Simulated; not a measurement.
**SiGeH2 (triplet): trial inputs and their diagnosis**

1 input is run for SiGeH2 (triplet) as typed; the log has to tell whether the result can be used and what must change.

Program: an electronic-structure code, Gaussian basis. Level of theory: the settings change from run to run. These are calculated values, not measurements.

16 further runs of the same task are left out: 4 that didn't finish, 12 set aside as unsound or not needed.

## (1) What is computed

The geometry is a PBE0/def2-TZVP stationary point (not a proven minimum) of the parent state, kept for this charge and spin. No spin-orbit coupling is included. 

4 atoms, charge 0, spin multiplicity 3.

Atoms are counted from 1 here; the program's logs count them from 0.

Bond lengths: Si1–Ge2 2.255 Å, Si1–H3 1.488 Å, Si1–H4 1.488 Å. Angles: Ge2–Si1–H3 124.1°, Ge2–Si1–H4 124.1°, H3–Si1–H4 111.9°.

## (2) Input 1

The input, in.yaml:

```yaml
crystal:
  periodic: [false, false, false]
  atoms:
    - {symbol: Si, position_ang: [0.300000, 0.000000, -0.626984]}
    - {symbol: Ge, position_ang: [0.000000, 0.000000, -0.676984]}
    - {symbol: H, position_ang: [0.000000, 1.233043, 2.411565]}
    - {symbol: H, position_ang: [0.000000, -1.233043, 2.411565]}
basis:
  gaussian: {orbitals: cc-pVDZ}
magnetization: {spin_polarized: false, initial_magnetization: 2}
correlation: {method: sc_nevpt2, electrons: outside_noble_gas, active_space: {window: {electrons: 4, orbitals: 5}}}
accuracy: high
scf: {lower_state_search: light}
```

The run is started by

```console
$ dft run in.yaml --threads 1 --pin off --events-out ev --progress --plain --max-ram 2393MiB
```

The log of the run:

```text
Functional definition: HF
  name "HF"
  cite "Fock, Z. Phys. 61, 126 (1930) doi:10.1007/BF01340294"
  parent pbe
  exchange = exact_x
  correlation = 0
1009 factors; integrals over basis functions are off by at most 4.4e-9 eV
mean field evaluation 1: about -60453.8835 eV, gradient 8.2e1 eV
mean field evaluation 2: about -60454.7114 eV, gradient 8.2e1 eV
mean field evaluation 4: about -60462.7650 eV, gradient 1.7e0 eV
mean field evaluation 8: about -60462.7773 eV, gradient 1.1e-1 eV
mean field evaluation 16: about -60462.7782 eV, gradient 7.6e-2 eV
mean field evaluation 32: about -60462.7816 eV, gradient 4.7e-4 eV
mean field evaluation 64: about -60462.9353 eV, gradient 8.5e-7 eV
mean field evaluation 96: about -60462.7648 eV, gradient 3.5e-7 eV
mean field evaluation 128: about -60462.9387 eV, gradient 7.0e-2 eV
mean field evaluation 160: about -60462.9339 eV, gradient 9.7e-1 eV
mean field evaluation 192: about -60459.2027 eV, gradient 5.6e0 eV
mean field evaluation 224: about -60462.9455 eV, gradient 5.5e-2 eV
mean field evaluation 256: about -60462.9460 eV, gradient 5.5e-2 eV
mean field evaluation 288: about -60462.7543 eV, gradient 3.8e-1 eV
mean field evaluation 320: about -60462.7816 eV, gradient 2.9e-3 eV
mean field -60462.94731994 eV, -2221.9723307502 hartree, gradient 1.6e-8 eV, S^2 2.000000; 15 other end points of the search recorded, 0 dependent functions left out
mean field evaluation 352: about -60462.7816 eV, gradient 2.1e-6 eV
reference -60462.78162436 eV, -2221.9662415499 hartree; 25, 23 occupied and 30, 32 virtual orbitals, 1009 factors
state -60463.92116530 eV, -2222.0081189070 hartree
state -60463.92116530 eV, -2222.0081189070 hartree; corrected -60465.64500747 eV, -2222.0714689382 hartree
Total energy: -60465.64500747 eV, -2222.0714689382 hartree
```

It took 30 s on 1 thread of Arm Neoverse V1, shared host.

What is wrong: The run converged, which proves nothing about the input. One atom lies on top of another. The shortest distance is 0.30 Å, against 1.49 Å in the geometry of step 1. Its energy belongs to another geometry. To mend it, restore its position.

## (3) How the runs ended

```
input                level      ended                            cause  time
    1  NEVPT2(4,5)/cc-pVDZ  converged  one atom lies on top of another  30 s
```

1 converged. The input that converges on a wrong geometry or spin is the dangerous one: no error points at it, so geometry and ⟨S²⟩ have to be checked.
